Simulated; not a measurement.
# InSe: the structure under pressure, part 4 of 4

The task, for InSe: follow the structure under pressure.

DFT PBEsol, scalar-relativistic, plane waves, PAW. The steps go on from the part before.

### 5 Cell and atoms relaxed at 10 GPa

The COD entry's cell or inner coordinates are ideal or old and differ from later refinements, so a difference from it is no clean test against experiment.

It takes the final geometry of step 4.

input.yaml reads:

```yaml
crystal:
  lattice:
    - [1.9295503369, 1.1140264064, 7.8110270176]
    - [-1.9295503369, 1.1140264064, 7.8110270176]
    - [0.0, -2.2280528128, 7.8110270176]
  atoms:
    - { symbol: In, position: [-0.0017023609, -0.0017023609, -0.0017023609] }
    - { symbol: In, position: [0.1132152672, 0.1132152672, 0.1132152672] }
    - { symbol: Se, position: [0.6085071237, 0.6085071237, 0.6085071237] }
    - { symbol: Se, position: [0.8359799699, 0.8359799699, 0.8359799699] }
scf:
  occupations: { method: gaussian, width: 0.02 }
output:
  forces: true
  stress: true
  eigenvalues: true
  write_density: true
  write_potential: true
  elf: true
  volumetric_format: npy
hamiltonian:
  xc: pbesol
basis:
  ecutwfc: 450
kpoints:
  mp_grid: { grid: [9, 9, 9] }
relax:
  f_tol: 0.004
  max_steps: 60
  cell: { stress_tol: 0.02, p_target: 10 }
```

Started as:

```sh
$ dft run input.yaml --threads 4 --pin off --max-ram 10240MiB --backend cpu --events-out ev --progress --plain --runs-dir out
```

The log of the run:

```text
Warning: RAYON_NUM_THREADS=4 ignored (pool sized by the plan → 4); use --threads N
basis.fft_grid_basis auto: the FFT boxes are laid along the combinations [[1, -1, 0], [0, 1, 0], [0, -1, 1]] of the cell's own vectors, 3.859, 8.123 and 3.859 Å long. The dense box has 27×60×27 points. Along the cell's own vectors, as sized, it would have 60×60×60, 4.94 times as many. Of the 6 symmetry operations that the crystal satisfies within crystal.symmetry.tolerance (time reversal apart; of a slab, those that keep its plane) the dense box along the cell's own vectors carries 6, and the one as laid loses 4 of those. basis.fft_grid_basis: typed keeps the cell's own vectors: state it where this run's energies or levels are differenced outside the engine with another run's, or held beside a run that keeps those vectors. Those combinations have planes normal to reciprocal vector 3, as the cell's own vectors have. Each planar average written beside output.write_density, output.write_potential has a row for each plane of the box: 27. The volumetric files lie along those combinations, not along the cell's own vectors: a cube or XSF file states them, and fields.json those of NumPy files.
Engine: dft, aarch64-unknown-linux-gnu
Pseudopotentials: kind: paw
Pseudopotential: In, paw, valence charge 13, recommended cutoff 420 eV (normal), In.paw
Pseudopotential: Se, paw, valence charge 16, recommended cutoff 420 eV (normal), Se.paw
Functional definition: PBEsol
  exchange = pbesol_x
  correlation = pbesol_c
Crystal: 4 atoms, lattice volume = 100.742 Å³
Basis set: ecut = 450 eV, 2199 PW (Γ), FFT grids on a1−a2, a2, −a2+a3, exchange–correlation on 54×120×54 points (8 copies of the dense FFT grid, shifted against one another)
Bands: 35, of which v1, the nominal top of the filled ones, is band 29 counted from 1 (28 counted from 0)
Symmetry: 6 space group operations
Space group: R3m (ITA 160), of the structure as read, at distance tolerance 4.7e-5 Å
k-points: 85 of 729 (time reversal used)
Non-local potential: In, projectors of the file, l = 0: 2, l = 1: 2, l = 2: 2, l = 3: 2
Non-local potential: Se, projectors of the file, l = 0: 2, l = 1: 2, l = 2: 3, l = 3: 1
PAW form: soft (Blöchl's): semilocal exchange-correlation on the pseudo side does not see the compensation charge
PAW frozen core: In, regenerated for the run's functional, and the local potential with it (the file was generated under x = pbe(κ = 0.804, μ = 0.2195149727645171), c = pbe(β = 0.06672455060314922))
PAW frozen core: Se, regenerated for the run's functional, and the local potential with it (the file was generated under x = pbe(κ = 0.804, μ = 0.2195149727645171), c = pbe(β = 0.06672455060314922))
PAW one-centre angular grid: In, 590 points (default); XC on 64 Gauss nodes
PAW one-centre angular grid: Se, 590 points (default); XC on 64 Gauss nodes
Initial density: superposition of atomic densities (neutral atoms: chi_scale 0, normalization atom), corrected by the library's trained network
Initial wavefunctions: pseudopotential atomic-orbital guess
Functional: x = pbesol(κ = 0.804, μ = 0.12345679012345678), c = pbesol(β = 0.046)
SCF iter   1: F=—  HF=-21900.931249 eV  |F-HF|=—  |Δ(HF+E_count)|=         —  Δρ=4.75e-3  dr2=4.65e-2  ethr=1.77e-3  ⟨swp⟩=7.1  Hψ=13281  notcnv=0  defer=1
preconditioner: auto → Resta (q_TF=auto, 2.488 Å⁻¹)  ε∞=3.6  [insulator: Δε(μ)=0.718 eV  Ē_g=14.202 eV  σ=0.020 eV  W_gap=1.00  n_scr=30 (ndim 8)  ℏωp=22.8 eV  f_vac=0.034  D(μ)=0.00/eV (n_scr^D=0)  ε∞_Penn≈3.6]
SCF iter   2: F=—  HF=-21900.920126 eV  |F-HF|=—  |Δ(HF+E_count)|=   1.11e-2  Δρ=1.68e-3  dr2=2.99e-3  ethr=8.01e-5  ⟨swp⟩=2.9  Hψ=4243  notcnv=0  defer=100
SCF iter   3: F=—  HF=-21900.919570 eV  |F-HF|=—  |Δ(HF+E_count)|=   5.55e-4  Δρ=6.90e-4  dr2=5.59e-4  ethr=5.16e-6  ⟨swp⟩=2.1  Hψ=4787  notcnv=0  defer=100
SCF iter   4: F=—  HF=-21900.919566 eV  |F-HF|=—  |Δ(HF+E_count)|=   4.39e-6  Δρ=2.11e-4  dr2=4.81e-5  ethr=9.64e-7  ⟨swp⟩=2.0  Hψ=3471  notcnv=0  defer=100
SCF iter   5: F=—  HF=-21900.919581 eV  |F-HF|=—  |Δ(HF+E_count)|=   1.55e-5  Δρ=4.64e-5  dr2=2.69e-6  ethr=8.29e-8  ⟨swp⟩=2.0  Hψ=5338  notcnv=0  defer=100
SCF iter   6: F=—  HF=-21900.919582 eV  |F-HF|=—  |Δ(HF+E_count)|=   8.03e-7  Δρ=1.84e-5  dr2=3.98e-7  ethr=4.64e-9  ⟨swp⟩=2.0  Hψ=5340  notcnv=0  defer=100
SCF iter   7: F=-21900.919582 eV  HF=-21900.919582 eV  |F-HF|=2.31e-8  |Δ(HF+E_count)|=   2.35e-7  Δρ=5.38e-6  dr2=3.00e-8  ethr=1.72e-10  ⟨swp⟩=13.3  Hψ=23347  notcnv=0
SCF 1 converged in 7 iterations: F = -21900.919582 eV  dr2 = 3.00e-8
relax step   1: F+E_penalty+E_count = -21900.91958237 eV  Δ(F+E_penalty+E_count) = +0.000e0 eV  max|allowed force component| = 4.324e-4 eV/Å  Δτ_max = 0.0000 Å  P = +6.001 GPa  Ω = 100.742 Å³  (7 SCF iters, dr2 threshold 1.00e-7 eV, accepted)
Crystal: 4 atoms, lattice volume = 88.035 Å³
Basis set: ecut = 450 eV, 1921 PW (Γ), FFT grids on a1−a2, a2, −a2+a3, exchange–correlation on 54×120×54 points (8 copies of the dense FFT grid, shifted against one another)
Initial density: handed on by an earlier stage of this run
Initial wavefunctions: those handed on with the density
iter 1 solved again at ethr=1.35e-3 eV; its pass at ethr=3.10e-3 eV (dr2=7.80e-1 eV) is discarded
SCF iter   1: F=—  HF=-21900.146304 eV  |F-HF|=—  |Δ(HF+E_count)|=         —  Δρ=1.51e-2  dr2=7.79e-1  ethr=1.35e-3  ⟨swp⟩=1.0  Hψ=15300  notcnv=0
preconditioner: auto → Resta (q_TF=auto, 2.545 Å⁻¹)  ε∞=3.8  [insulator: Δε(μ)=0.153 eV  Ē_g=14.687 eV  σ=0.020 eV  W_gap=1.00  n_scr=30 (ndim 8)  ℏωp=24.4 eV  f_vac=0.005  D(μ)=0.00/eV (n_scr^D=0)  ε∞_Penn≈3.8]
SCF iter   2: F=—  HF=-21899.996639 eV  |F-HF|=—  |Δ(HF+E_count)|=   1.50e-1  Δρ=6.22e-3  dr2=2.39e-2  ethr=1.34e-3  ⟨swp⟩=2.9  Hψ=4038  notcnv=0
SCF iter   3: F=—  HF=-21899.990663 eV  |F-HF|=—  |Δ(HF+E_count)|=   5.98e-3  Δρ=2.83e-3  dr2=4.62e-3  ethr=4.11e-5  ⟨swp⟩=2.6  Hψ=6366  notcnv=0  defer=62
SCF iter   4: F=—  HF=-21899.990743 eV  |F-HF|=—  |Δ(HF+E_count)|=   7.97e-5  Δρ=7.36e-4  dr2=4.44e-4  ethr=7.97e-6  ⟨swp⟩=2.0  Hψ=5826  notcnv=0  defer=62
SCF iter   5: F=—  HF=-21899.990827 eV  |F-HF|=—  |Δ(HF+E_count)|=   8.44e-5  Δρ=2.30e-4  dr2=4.96e-5  ethr=7.65e-7  ⟨swp⟩=2.0  Hψ=5430  notcnv=0  defer=62
SCF iter   6: F=—  HF=-21899.990837 eV  |F-HF|=—  |Δ(HF+E_count)|=   1.02e-5  Δρ=5.61e-5  dr2=3.45e-6  ethr=8.55e-8  ⟨swp⟩=2.0  Hψ=5376  notcnv=0  defer=62
SCF iter   7: F=-21899.990841 eV  HF=-21899.990841 eV  |F-HF|=8.41e-8  |Δ(HF+E_count)|=   3.42e-6  Δρ=1.55e-5  dr2=2.45e-7  ethr=6.90e-10  ⟨swp⟩=12.7  Hψ=26373  notcnv=0
SCF 2 converged in 7 iterations: F = -21899.990841 eV  dr2 = 2.45e-7
relax step   2: F+E_penalty+E_count = -21899.99084072 eV  Δ(F+E_penalty+E_count) = +9.287e-1 eV  max|allowed force component| = 7.661e-1 eV/Å  Δτ_max = 0.1696 Å  P = +16.493 GPa  Ω = 88.035 Å³  energy of the carried Pulay correction = +2.245e-3 eV  (7 SCF iters, dr2 threshold 4.00e-7 eV, rejected (line search))
Crystal: 4 atoms, lattice volume = 95.351 Å³
Basis set: ecut = 450 eV, 2091 PW (Γ), FFT grids on a1−a2, a2, −a2+a3, exchange–correlation on 54×120×54 points (8 copies of the dense FFT grid, shifted against one another)
iter 1 solved again at ethr=6.13e-4 eV; its pass at ethr=3.10e-3 eV (dr2=3.55e-1 eV) is discarded
SCF iter   1: F=—  HF=-21900.673979 eV  |F-HF|=—  |Δ(HF+E_count)|=         —  Δρ=1.44e-2  dr2=3.51e-1  ethr=6.13e-4  ⟨swp⟩=1.1  Hψ=15647  notcnv=0
preconditioner: auto → Resta (q_TF=auto, 2.511 Å⁻¹)  ε∞=3.7  [insulator: Δε(μ)=0.897 eV  Ē_g=14.390 eV  σ=0.020 eV  W_gap=1.00  n_scr=30 (ndim 8)  ℏωp=23.4 eV  f_vac=0.021  D(μ)=0.00/eV (n_scr^D=0)  ε∞_Penn≈3.7]
SCF iter   2: F=—  HF=-21900.592752 eV  |F-HF|=—  |Δ(HF+E_count)|=   8.12e-2  Δρ=6.21e-3  dr2=2.68e-2  ethr=6.05e-4  ⟨swp⟩=2.8  Hψ=4031  notcnv=0
SCF iter   3: F=—  HF=-21900.587968 eV  |F-HF|=—  |Δ(HF+E_count)|=   4.78e-3  Δρ=1.95e-3  dr2=2.94e-3  ethr=4.62e-5  ⟨swp⟩=2.3  Hψ=5824  notcnv=0  defer=3
SCF iter   4: F=—  HF=-21900.588992 eV  |F-HF|=—  |Δ(HF+E_count)|=   1.02e-3  Δρ=6.57e-4  dr2=4.27e-4  ethr=5.08e-6  ⟨swp⟩=2.0  Hψ=5946  notcnv=0  defer=3
SCF iter   5: F=—  HF=-21900.589214 eV  |F-HF|=—  |Δ(HF+E_count)|=   2.22e-4  Δρ=1.73e-4  dr2=4.00e-5  ethr=7.35e-7  ⟨swp⟩=2.0  Hψ=5491  notcnv=0  defer=3
SCF iter   6: F=—  HF=-21900.589228 eV  |F-HF|=—  |Δ(HF+E_count)|=   1.38e-5  Δρ=6.01e-5  dr2=5.62e-6  ethr=6.90e-8  ⟨swp⟩=2.0  Hψ=5437  notcnv=0  defer=3
SCF iter   7: F=—  HF=-21900.589234 eV  |F-HF|=—  |Δ(HF+E_count)|=   6.17e-6  Δρ=2.10e-5  dr2=4.74e-7  ethr=9.69e-9  ⟨swp⟩=3.0  Hψ=5417  notcnv=0  defer=3
SCF iter   8: F=—  HF=-21900.589235 eV  |F-HF|=—  |Δ(HF+E_count)|=   5.23e-7  Δρ=4.72e-6  dr2=2.68e-8  ethr=8.18e-10  ⟨swp⟩=2.1  Hψ=5179  notcnv=0  defer=3
SCF iter   9: F=—  HF=-21900.589235 eV  |F-HF|=—  |Δ(HF+E_count)|=   2.51e-8  Δρ=1.93e-6  dr2=4.80e-9  ethr=4.63e-11  ⟨swp⟩=2.0  Hψ=5437  notcnv=0  defer=3
SCF iter  10: F=—  HF=-21900.589235 eV  |F-HF|=—  |Δ(HF+E_count)|=   2.25e-9  Δρ=6.41e-7  dr2=4.15e-10  ethr=8.28e-12  ⟨swp⟩=2.0  Hψ=5437  notcnv=0  defer=3
SCF iter  11: F=—  HF=-21900.589235 eV  |F-HF|=—  |Δ(HF+E_count)|=  1.16e-10  Δρ=2.10e-7  dr2=4.09e-11  ethr=1.00e-12  ⟨swp⟩=2.0  Hψ=5437  notcnv=0  defer=3
SCF iter  12: F=-21900.589235 eV  HF=-21900.589235 eV  |F-HF|=3.64e-12  |Δ(HF+E_count)|=  1.09e-11  Δρ=6.52e-8  dr2=5.41e-12  ethr=1.00e-12  ⟨swp⟩=6.1  Hψ=12544  notcnv=0
SCF 3 converged in 12 iterations: F = -21900.589235 eV  dr2 = 5.41e-12
relax step   3: F+E_penalty+E_count = -21900.58923488 eV  Δ(F+E_penalty+E_count) = +3.303e-1 eV  max|allowed force component| = 1.192e0 eV/Å  Δτ_max = 0.0534 Å  P = +10.475 GPa  Ω = 95.351 Å³  energy of the carried Pulay correction = +9.167e-4 eV  (12 SCF iters, accepted)
[... 10 lines left out ...]
relax step   4: F+E_penalty+E_count = -21900.69043209 eV  Δ(F+E_penalty+E_count) = -1.012e-1 eV  max|allowed force component| = 1.182e-1 eV/Å  Δτ_max = 0.0480 Å  P = +9.375 GPa  Ω = 95.920 Å³  energy of the carried Pulay correction = +8.157e-4 eV  (6 SCF iters, dr2 threshold 4.00e-7 eV, accepted)
[... 10 lines left out ...]
relax step   5: F+E_penalty+E_count = -21900.64876153 eV  Δ(F+E_penalty+E_count) = +4.167e-2 eV  max|allowed force component| = 2.148e-2 eV/Å  Δτ_max = 0.0086 Å  P = +9.933 GPa  Ω = 95.218 Å³  energy of the carried Pulay correction = +9.375e-4 eV  (5 SCF iters, dr2 threshold 4.00e-7 eV, accepted)
[... 8 lines left out ...]
relax step   6: F+E_penalty+E_count = -21900.64552000 eV  Δ(F+E_penalty+E_count) = +3.242e-3 eV  max|allowed force component| = 5.083e-3 eV/Å  Δτ_max = 0.0004 Å  P = +9.993 GPa  Ω = 95.166 Å³  energy of the carried Pulay correction = +9.466e-4 eV  (4 SCF iters, dr2 threshold 2.88e-8 eV, accepted)
[... 9 lines left out ...]
relax step   7: F+E_penalty+E_count = -21900.64572216 eV  Δ(F+E_penalty+E_count) = -2.022e-4 eV  max|allowed force component| = 5.854e-4 eV/Å  Δτ_max = 0.0004 Å  P = +10.001 GPa  Ω = 95.169 Å³  energy of the carried Pulay correction = +9.460e-4 eV  (5 SCF iters, dr2 threshold 1.61e-9 eV, accepted)
Initial wavefunctions: pseudopotential atomic-orbital guess (no wavefunctions were taken with the density)
iter 1 solved again at ethr=4.74e-8 eV; its pass at ethr=3.10e-3 eV (dr2=2.75e-5 eV) is discarded
SCF iter   1: F=—  HF=-21900.644888 eV  |F-HF|=—  |Δ(HF+E_count)|=         —  Δρ=5.86e-5  dr2=5.09e-7  ethr=4.74e-8  ⟨swp⟩=3.4  Hψ=20782  notcnv=0
SCF iter   2: F=—  HF=-21900.644890 eV  |F-HF|=—  |Δ(HF+E_count)|=   1.60e-6  Δρ=2.94e-5  dr2=1.36e-7  ethr=8.78e-10  ⟨swp⟩=2.0  Hψ=5251  notcnv=0
SCF iter   3: F=—  HF=-21900.644890 eV  |F-HF|=—  |Δ(HF+E_count)|=   1.31e-7  Δρ=7.23e-6  dr2=1.15e-8  ethr=2.35e-10  ⟨swp⟩=3.0  Hψ=4676  notcnv=0
SCF iter   4: F=—  HF=-21900.644890 eV  |F-HF|=—  |Δ(HF+E_count)|=   5.97e-9  Δρ=5.71e-7  dr2=7.53e-10  ethr=1.98e-11  ⟨swp⟩=2.0  Hψ=5440  notcnv=0
SCF iter   5: F=—  HF=-21900.644890 eV  |F-HF|=—  |Δ(HF+E_count)|=  2.98e-10  Δρ=1.99e-7  dr2=1.62e-11  ethr=1.30e-12  ⟨swp⟩=2.0  Hψ=5440  notcnv=0
SCF iter   6: F=-21900.644890 eV  HF=-21900.644890 eV  |F-HF|=3.64e-12  |Δ(HF+E_count)|=  1.46e-11  Δρ=5.73e-8  dr2=2.62e-12  ethr=1.00e-12  ⟨swp⟩=5.3  Hψ=11573  notcnv=0
SCF 8 converged in 6 iterations: F = -21900.644890 eV  dr2 = 2.62e-12
relax step   8: F+E_penalty+E_count = -21900.64488966 eV  Δ(F+E_penalty+E_count) = +8.325e-4 eV  max|allowed force component| = 6.652e-4 eV/Å  Δτ_max = 0.0000 Å  P = +9.995 GPa  Ω = 95.169 Å³  stress off target by 7.23e-3 GPa  SCF on the basis re-selected at this cell (its energy is not comparable with the rows above)  (6 SCF iters)
basis re-selected at this cell: Δ(F+E_penalty+E_count) = +8.325e-4 eV, ΔP = -0.006 GPa vs the last step (what re-selecting the basis moved, of the pressure what is left beyond the Pulay correction that the steps carried, after the strain that the cell walked since its last selection, with what the two solves' SCF thresholds leave and, on support functions, any second-order correction that the steps lacked; it is no measure of the basis error at this ecutwfc). This SCF's stress stands 7.23e-3 GPa from its target on what of the cell is left free (relax.cell.stress_tol is 2.00e-2 GPa) and its largest allowed force component is 6.65e-4 eV/Å (relax.f_tol is 4.00e-3 eV/Å): within both
SCF converged after 6 iterations
Free energy (F): -21900.644890 eV
Harris-Foulkes:  -21900.644890 eV  (|F-HF|=3.64e-12)
Internal energy: -21900.644890 eV  (E = F + TS)
E sigma→0 (E₀):  -21900.644890 eV
Fermi energy:    10.475799 eV
--- Per-component energies (eV) ---
  E_band       = -769.440435
  E_kinetic    = 731.656353
  E_local      = -7220.985293  (includes V_loc(G=0)·N_el)
  E_nonlocal   = -448.674575
  E_hartree    = 3369.453209
  E_xc         = -637.426562
  E_vxc        = -400.953296  (∫ρ·V_xc dr)
  E_paw        = -11903.462889  (= ΣΔE_a)
  E_vpaw       = -169.389213  (= ΣTr[D̂ρ^β])
  E_aug_tail   = -0.000908  (compensation charges beyond the density's cutoff)
  E_ewald      = -5793.692930
  E_core_change = 2.488706  (= ΣΔE_core)
  E_smearing   = -0.000000  (= −TS)
  E_closure    = 0.000000  (closes the sum)
  Σ components = -21900.644890   (vs F -21900.644890, Δ=0.00e0)
--- Forces (eV/Å), atoms counted from 1 ---
  atom   1  In    -0.00000000     0.00000000     0.00052170
  atom   2  In    -0.00000000    -0.00000000    -0.00066522
  atom   3  Se     0.00000000     0.00000000    -0.00041290
  atom   4  Se     0.00000000     0.00000000     0.00055638
  max |Σ_I F_I| component: 4.52e-8 eV/Å
--- Stress (GPa, compression-positive) ---
        9.992767      -0.000000       0.000000
       -0.000000       9.992767      -0.000000
        0.000000      -0.000000       9.998887
  P = ⅓ Tr σ = 9.9948 GPa (99.948 kbar)
--- Band table (eV; the first three rows and the last of 85) ---
  k-point 0: bands = ["-37.6731", "-37.6731", "-37.6709", "-37.6709", "-37.6677", "-37.6665", "-37.6665", "-37.6645", "-37.6641", "-37.6641", "-5.0753", "-4.7947", "-4.7947", "-4.6598", "-4.6592", "-4.6592", "-4.6546", "-4.6546", "-4.4361", "-4.4091", "-4.4091", "-3.4497", "2.4975", "6.6288", "7.7215", "8.5800", "8.5800", "9.1391", "9.1391", "12.7032", "13.0303", "14.5494", "14.8346", "14.8346", "15.8630"]
  k-point 1: bands = ["-37.6730", "-37.6730", "-37.6709", "-37.6708", "-37.6677", "-37.6665", "-37.6664", "-37.6646", "-37.6640", "-37.6640", "-5.0787", "-4.9741", "-4.7934", "-4.7473", "-4.6652", "-4.6465", "-4.6411", "-4.4731", "-4.4110", "-4.3571", "-4.3324", "-3.2917", "2.6507", "6.1710", "7.5421", "8.3002", "8.3542", "8.8082", "9.0125", "12.9621", "13.4072", "14.0919", "14.7254", "14.9099", "15.4989"]
  k-point 2: bands = ["-37.6729", "-37.6729", "-37.6711", "-37.6708", "-37.6675", "-37.6664", "-37.6663", "-37.6649", "-37.6639", "-37.6638", "-5.1677", "-5.0318", "-4.9048", "-4.7938", "-4.6818", "-4.6118", "-4.6056", "-4.4932", "-4.4149", "-4.2750", "-3.8483", "-2.9044", "3.0590", "5.1915", "6.3612", "7.8991", "7.9881", "8.6606", "8.8863", "12.3255", "12.6246", "14.0637", "14.7476", "15.0784", "16.4384"]
  k-point 84: bands = ["-37.6730", "-37.6730", "-37.6709", "-37.6708", "-37.6677", "-37.6665", "-37.6664", "-37.6646", "-37.6640", "-37.6640", "-5.0743", "-4.8925", "-4.8686", "-4.7948", "-4.6641", "-4.6469", "-4.6401", "-4.5299", "-4.4102", "-4.3472", "-4.0867", "-3.5277", "3.4748", "4.6930", "7.7007", "8.1736", "8.2808", "9.1159", "10.1244", "11.8106", "13.2806", "14.0989", "14.6653", "15.4584", "16.3620"]
--- Relaxed structure (7 steps of the walk, 6 accepted, 1 SCFs on fresh bases) ---
  F+E_penalty+E_count = -21900.64488966 eV   max|allowed force component| = 6.652e-4 eV/Å   (the final SCF, on the basis selected at the relaxed cell)
  cell:  # Å, volume = 95.1688 Å³
    - [1.8893401510126997, 1.090811044777951, 7.696331504364086]
    - [-1.8893401510126997, 1.090811044777951, 7.696331504364086]
    - [1.0268477350569137e-17, -2.1816220895559013, 7.696331504364086]
  atoms:
    - { symbol: In, position: [-0.0016293315172959649, -0.0016293315172959649, -0.0016293315172959649] }
    - { symbol: In, position: [0.11322504373638984, 0.11322504373638984, 0.11322504373638986] }
    - { symbol: Se, position: [0.6065527357833456, 0.6065527357833456, 0.6065527357833457] }
    - { symbol: Se, position: [0.8378515518975606, 0.8378515518975606, 0.8378515518975607] }
```

Wall time 80 s (4 threads of Arm Neoverse V1, shared host); peak memory 0.6 GiB.

Step by step:

```
step  E - E(step 1) (eV/cell)  largest force component (eV/Å)  pressure (GPa)  volume (Å³)
   1                   0.0000                          0.0004            6.00       100.74
   2                   0.9287                          0.7661           16.49        88.03
   3                   0.3303                          1.1918           10.47        95.35
   4                   0.2291                          0.1182            9.37        95.92
   5                   0.2708                          0.0215            9.93        95.22
   6                   0.2741                          0.0051            9.99        95.17
   7                   0.2739                          0.0006           10.00        95.17
   8                   0.2747                          0.0007            9.99        95.17
```

Step 1 is the start. Step 8 repeats the geometry before it on a plane-wave basis chosen anew for that cell, so its energy need not be comparable with the rows above. Step 2 was tried and not accepted.

Lengths and angles in the start's conventional setting:

«Before» is this run's own start.

|  | before | after | change |
| --- | --- | --- | --- |
| a (Å) | 3.859 | 3.779 | -2.1 % |
| b (Å) | 3.859 | 3.779 | -2.1 % |
| c (Å) | 23.433 | 23.089 | -1.5 % |
| volume (Å³/atom) | 25.19 | 23.79 | -5.5 % |
| shortest distance (Å) | 2.587 | 2.559 | -1.1 % |
| space group (0.01 Å) | R3m | R3m | same |

Forces and stress were held to the start's 6 operations: a distortion of lower symmetry was not tested.

Axes a, b and c in the maps are those of this run's conventional cell (a, b, c = 3.779, 3.779, 23.089 Å).

Density in a lattice plane of the grid's cell (edges 3.78 and 23.09 Å, at 0.000 of the third edge), which holds In and Se.

Values in e/Å³, 12 rows by 6 columns:
```
 0.07  0.08  0.17  0.25  0.16  0.08
37.03  2.35  0.28  0.10  0.28  2.34
 0.05  0.06  0.12  0.18  0.12  0.06
 0.19  0.18  0.21  0.32  0.21  0.18
 5.55  0.94  0.16  0.06  0.17  0.94
 0.04  0.08  0.28  0.50  0.28  0.08
 0.03  0.05  0.12  0.18  0.12  0.05
 0.04  0.07  0.21  0.37  0.21  0.07
 0.02  0.05  0.17  0.28  0.16  0.05
 0.21  0.19  0.28  0.39  0.28  0.18
 2.36  0.71  0.12  0.05  0.12  0.71
12.95  2.87  0.21  0.10  0.21  2.87
```
Columns run along the first of these edges and rows up along the second, over one cell in 6 and 12 even steps from the bottom left corner. Atoms in the plane (fractional): In at (0.00, 1.00), In at (0.00, 0.11), Se at (0.00, 0.61), Se at (1.00, 0.84).

ELF in the same plane.

Values, 12 rows by 6 columns:
```
0.06 0.09 0.46 0.69 0.46 0.09
0.12 0.73 0.62 0.13 0.62 0.73
0.08 0.12 0.27 0.30 0.27 0.12
0.46 0.41 0.21 0.24 0.21 0.41
0.69 0.82 0.46 0.05 0.46 0.82
0.02 0.14 0.62 0.76 0.63 0.14
0.04 0.11 0.27 0.26 0.27 0.11
0.04 0.12 0.21 0.21 0.21 0.12
0.01 0.08 0.47 0.63 0.47 0.08
0.18 0.23 0.62 0.69 0.62 0.23
0.18 0.28 0.27 0.08 0.27 0.28
0.00 0.16 0.21 0.25 0.21 0.16
```
Columns run along the first of these edges and rows up along the second, over one cell in 6 and 12 even steps from the bottom left corner. Atoms in the plane (fractional): In at (0.00, 1.00), In at (0.00, 0.11), Se at (0.00, 0.61), Se at (1.00, 0.84).

Both are smooth fields of the valence electrons: close to the nuclei they are not physical.

The highest ELF values outside the cores: 0.86 beside Se, off the lines to its neighbours, 0.8 Å from Se; 0.85 in the shell around Se, 0.8 Å from Se; 0.80 on the Se–In line, 0.9 Å from Se.

### 6 Summary of results

The summary covers parts 1 to 4.

| step | volume (Å³/atom) | pressure (GPa) | energy above the lowest (meV/atom) | gap on the mesh (eV) | time |
| --- | --- | --- | --- | --- | --- |
| 2 | 29.33 | 0.0 | 0.0 | 0.58 | 68 s |
| 3 | 26.64 | 3.0 | 20.7 | 0.60 | 66 s |
| 4 | 25.19 | 6.0 | 60.7 | 0.74 | 85 s |
| 5 | 23.79 | 10.0 | 129.4 | 0.70 | 80 s |

```
                           quantity                                                                        value
relaxed cell, step 2 (conventional)  a = 4.009 Å, b = 4.009 Å, c = 25.283 Å, α = 90.00°, β = 90.00°, γ = 120.00°
```

From 0 to 10 GPa the volume falls by 18.9 %, and the gap on the mesh goes from 0.58 eV to 0.70 eV. The space group stays R3m, which the runs' symmetry holds. Against the measured lattice constant a of InSe, 4.002 Å (“High Broad‐Band Photoresponsivity of Mechanically Formed InSe–Graphene van der Waals Heterostructures”, 2015, pmc:4768130), the calculated 4.009 Å is off by +0.2 %. Measured lattice constant c of InSe: 24.961 Å (“High Broad‐Band Photoresponsivity of Mechanically Formed InSe–Graphene van der Waals Heterostructures”, 2015, pmc:4768130). This calculation gives 25.283 Å (+1.3 %). That is the cell relaxed with PBEsol, without thermal expansion or zero-point motion.

These are semilocal Kohn-Sham gaps, which aren't the measured quantity. Such gaps usually fall short of the measured ones.
